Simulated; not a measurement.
# AgMo3Rh: a trial structure relaxed, part 2 of 2

The task: take a trial cell of AgMo3Rh to zero force and stress.

DFT PBE, scalar-relativistic, plane waves, PAW.

## 4. Spin check on a coarse mesh

input.yaml

```yaml
crystal:
  lattice:
    - [4.6851048846, 0.0, 0.0]
    - [0.0, 4.6851048846, 0.0]
    - [0.0, 0.0, 4.6851048846]
  atoms:
    - { symbol: Ag, position: [0.0, 0.0, 0.0] }
    - { symbol: Mo, position: [0.5, 0.0, 0.5], spin: 1.0 }
    - { symbol: Mo, position: [0.0, 0.5, 0.5], spin: 1.0 }
    - { symbol: Mo, position: [0.5, 0.5, 0.0], spin: 1.0 }
    - { symbol: Rh, position: [0.5, 0.5, 0.5], spin: 1.0 }
basis:
  ecutwfc: 420
kpoints:
  mp_grid: { grid: [4, 4, 4] }
hamiltonian:
  xc: pbe
scf:
  occupations: { method: gaussian, width: 0.1 }
  lower_state_search: "off"
output:
  forces: true
  stress: true
  eigenvalues: true
  populations: true
magnetization:
  spin_polarized: true
```

Command:

```
dft run input.yaml --threads 1 --pin off --max-ram 2048MiB --backend cpu --events-out ev --progress --plain --runs-dir out
```

Output, cut to the lines that bear on the results:

```text
[...]
SCF converged after 17 iterations
Magnetization: 0.0000 μB (39.0000 up, 39.0000 down)
Absolute magnetization: 0.0000 μB (∫|ρ↑−ρ↓|, with the PAW one-centre terms)
Spin contamination: 0.0000 ħ² per cell (⟨S²⟩ above its minimum at these occupations)
Per-site moments (μB) at R_I (Å): [(1.5635349509457858e-7, 1.366558641719237), (6.084618641075156e-6, 0.9663028824487501), (6.084618641204358e-6, 0.9663028824487501), (6.084618641095375e-6, 0.9663028824487501), (2.6099622623361977e-6, 0.9663028824487501)]
Free energy (F): -28853.275227 eV
[...]
E sigma→0 (E₀):  -28853.256275 eV
Entropy (-TS):   -0.037903 eV (-7.581 meV/atom)
Fermi energy:    14.683581 eV
[...]
--- Forces (eV/Å), atoms counted from 1 ---
  atom   1  Ag    -0.00000000    -0.00000000    -0.00000000
  atom   2  Mo     0.00000000    -0.00000000     0.00000000
  atom   3  Mo     0.00000000    -0.00000000     0.00000000
  atom   4  Mo    -0.00000000    -0.00000000     0.00000000
  atom   5  Rh     0.00000000    -0.00000000    -0.00000000
[...]
--- Stress (GPa, compression-positive) ---
       -0.316530       0.000000       0.000000
        0.000000      -0.316530       0.000000
        0.000000       0.000000      -0.316530
  P = ⅓ Tr σ = -0.3165 GPa (-3.165 kbar)
--- Band table (eV; the first three rows and the last of 20) ---
[...]
--- Löwdin populations: 5 sites ---
  site symbol       q [e]    m [muB]
     0     Ag     18.6150    -0.0000
     1     Mo     14.0496     0.0000
     2     Mo     14.0496     0.0000
     3     Mo     14.0496     0.0000
     4     Rh     16.7934     0.0000
  spilling = 0.005676 (of n_electrons = 78.000000)
```

Run time: 11 s. Hardware: 1 thread of Arm Neoverse V1, shared host; peak memory 0.41 GiB.

Per atom:

| atom | Löwdin electrons |
| --- | --- |
| Ag1 | 18.61 |
| Mo2 | 14.05 |
| Mo3 | 14.05 |
| Mo4 | 14.05 |
| Rh5 | 16.79 |

The Löwdin counts miss 0.44 of the 78 electrons, which the atomic orbitals do not span, so they are no charges.

The same cell is solved with trial moments on Mo and Rh. The largest site moment that stays is 0.00 μB and the cell's total 0.00 μB. The workflow keeps spin only above 0.25 μB on a site, so the next run goes without spin.

## 5. Full relaxation

The end of the coarse run is made exact in the group found at a tolerance of 0.06 Å and reduced to its primitive cell.

input.yaml

```yaml
crystal:
  lattice:
    - [4.6851048846, 0.0, 0.0]
    - [0.0, 4.6851048846, 0.0]
    - [0.0, 0.0, 4.6851048846]
  atoms:
    - { symbol: Ag, position: [0.0, 0.0, 0.0] }
    - { symbol: Mo, position: [0.5, 0.0, 0.5] }
    - { symbol: Mo, position: [0.0, 0.5, 0.5] }
    - { symbol: Mo, position: [0.5, 0.5, 0.0] }
    - { symbol: Rh, position: [0.5, 0.5, 0.5] }
basis:
  ecutwfc: 420
kpoints:
  mp_grid: { grid: [8, 8, 8] }
hamiltonian:
  xc: pbe
scf:
  occupations: { method: gaussian, width: 0.1 }
output:
  forces: true
  stress: true
  eigenvalues: true
relax:
  adjacent_minimum: "off"
  f_tol: 0.01
  max_steps: 80
  cell: { stress_tol: 0.05 }
```

Command:

```
dft run input.yaml --threads 1 --pin off --max-ram 2048MiB --backend cpu --events-out ev --progress --plain --runs-dir out
```

Output, cut to the lines that bear on the results:

```text
Warning: RAYON_NUM_THREADS=1 ignored (pool sized by the plan → 1); use --threads N
[...]
[... 5 set-up lines as earlier in the session ...]
[...]
Crystal: 5 atoms, lattice volume = 102.839 Å³
Basis set: ecut = 420 eV, 2007 PW (Γ), exchange–correlation on 64×64×64 points (8 copies of the dense FFT grid, shifted against one another)
Bands: 47, of which v1, the nominal top of the filled ones, is band 39 counted from 1 (38 counted from 0)
[... 1 set-up line as earlier in the session ...]
Space group: Pm-3m (ITA 221), of the structure as read, at distance tolerance 4.7e-5 Å
k-points: 35 of 512
[...]
--- Stress (GPa, compression-positive) ---
       -0.000063       0.000000      -0.000000
        0.000000      -0.000063      -0.000000
       -0.000000      -0.000000      -0.000063
  P = ⅓ Tr σ = -0.0001 GPa (-0.001 kbar)
--- Band table (eV; the first three rows and the last of 35) ---
[...]
--- Relaxed structure (3 steps of the walk, 3 accepted, 1 SCFs on fresh bases) ---
  F+E_penalty+E_count = -28853.19692180 eV   max|allowed force component| = 3.155e-29 eV/Å   (the final SCF, on the basis selected at the relaxed cell)
  cell:  # Å, volume = 102.7559 Å³
    - [4.683842839488884, -2.5679065925163143e-34, -1.2839532962581572e-34]
    - [-5.777789833161707e-34, 4.683842839488884, 0.0]
    - [-1.2839532962581572e-34, 0.0, 4.683842839488884]
  atoms:
    - { symbol: Ag, position: [4.25526955321202e-37, -2.6344534440324524e-38, -1.8399357396556587e-38] }
    - { symbol: Mo, position: [0.5, 3.470787868849886e-38, 0.5] }
    - { symbol: Mo, position: [-5.620167331350083e-38, 0.5, 0.5] }
    - { symbol: Mo, position: [0.5, 0.5, 1.5054019691489417e-38] }
    - { symbol: Rh, position: [0.5, 0.5, 0.5] }
```

It took 34 s on 1 thread of Arm Neoverse V1, shared host; peak memory 0.45 GiB.

The steps of the relaxation:

| step | E - E(step 1) (eV/cell) | largest force component (eV/Å) | pressure (GPa) | volume (Å³) |
| --- | --- | --- | --- | --- |
| 1 | 0.0000 | 0.0000 | -0.11 | 102.84 |
| 2 | -0.0001 | 0.0000 | 0.05 | 102.72 |
| 3 | -0.0001 | 0.0000 | 0.00 | 102.76 |
| 4 | 0.0000 | 0.0000 | 0.00 | 102.76 |

Step 1 is the start. Step 4 repeats the geometry before it on a plane-wave basis chosen anew for that cell, so its energy need not be comparable with the rows above.

|  | before | after | change |
| --- | --- | --- | --- |
| a (Å) | 4.685 | 4.684 | 0.0 % |
| b (Å) | 4.685 | 4.684 | 0.0 % |
| c (Å) | 4.685 | 4.684 | 0.0 % |
| volume (Å³/atom) | 20.57 | 20.55 | -0.1 % |
| shortest distance (Å) | 2.343 | 2.342 | 0.0 % |
| space group (0.01 Å) | Pm-3m | Pm-3m | same |

The run keeps the 48 symmetry operations of the start, so it could not have lowered the symmetry.

## 6. Summary of results

The summary covers parts 1 to 2. Changes of volume or cell count from the first structure of part 1.

| quantity | value |
| --- | --- |
| symmetry at the end (tolerance 0.05 Å) | space group Pm-3m (No. 221) |
| conventional cell | a = 4.684 Å, b = 4.684 Å, c = 4.684 Å, α = 90.00°, β = 90.00°, γ = 90.00° |
| volume | 20.55 Å³/atom |
| energy over the elements | +1.67 eV/atom |
| gap on the mesh | none (metal) |

What this shows: The space group Pm-3m (No. 221) is kept, and the volume per atom grows by 5.7 % from the first guess. With a positive formation energy it can't be a ground state. No finished test with a distortion of lower symmetry is shown, so the end may be a saddle point. Other magnetic orders were not searched.
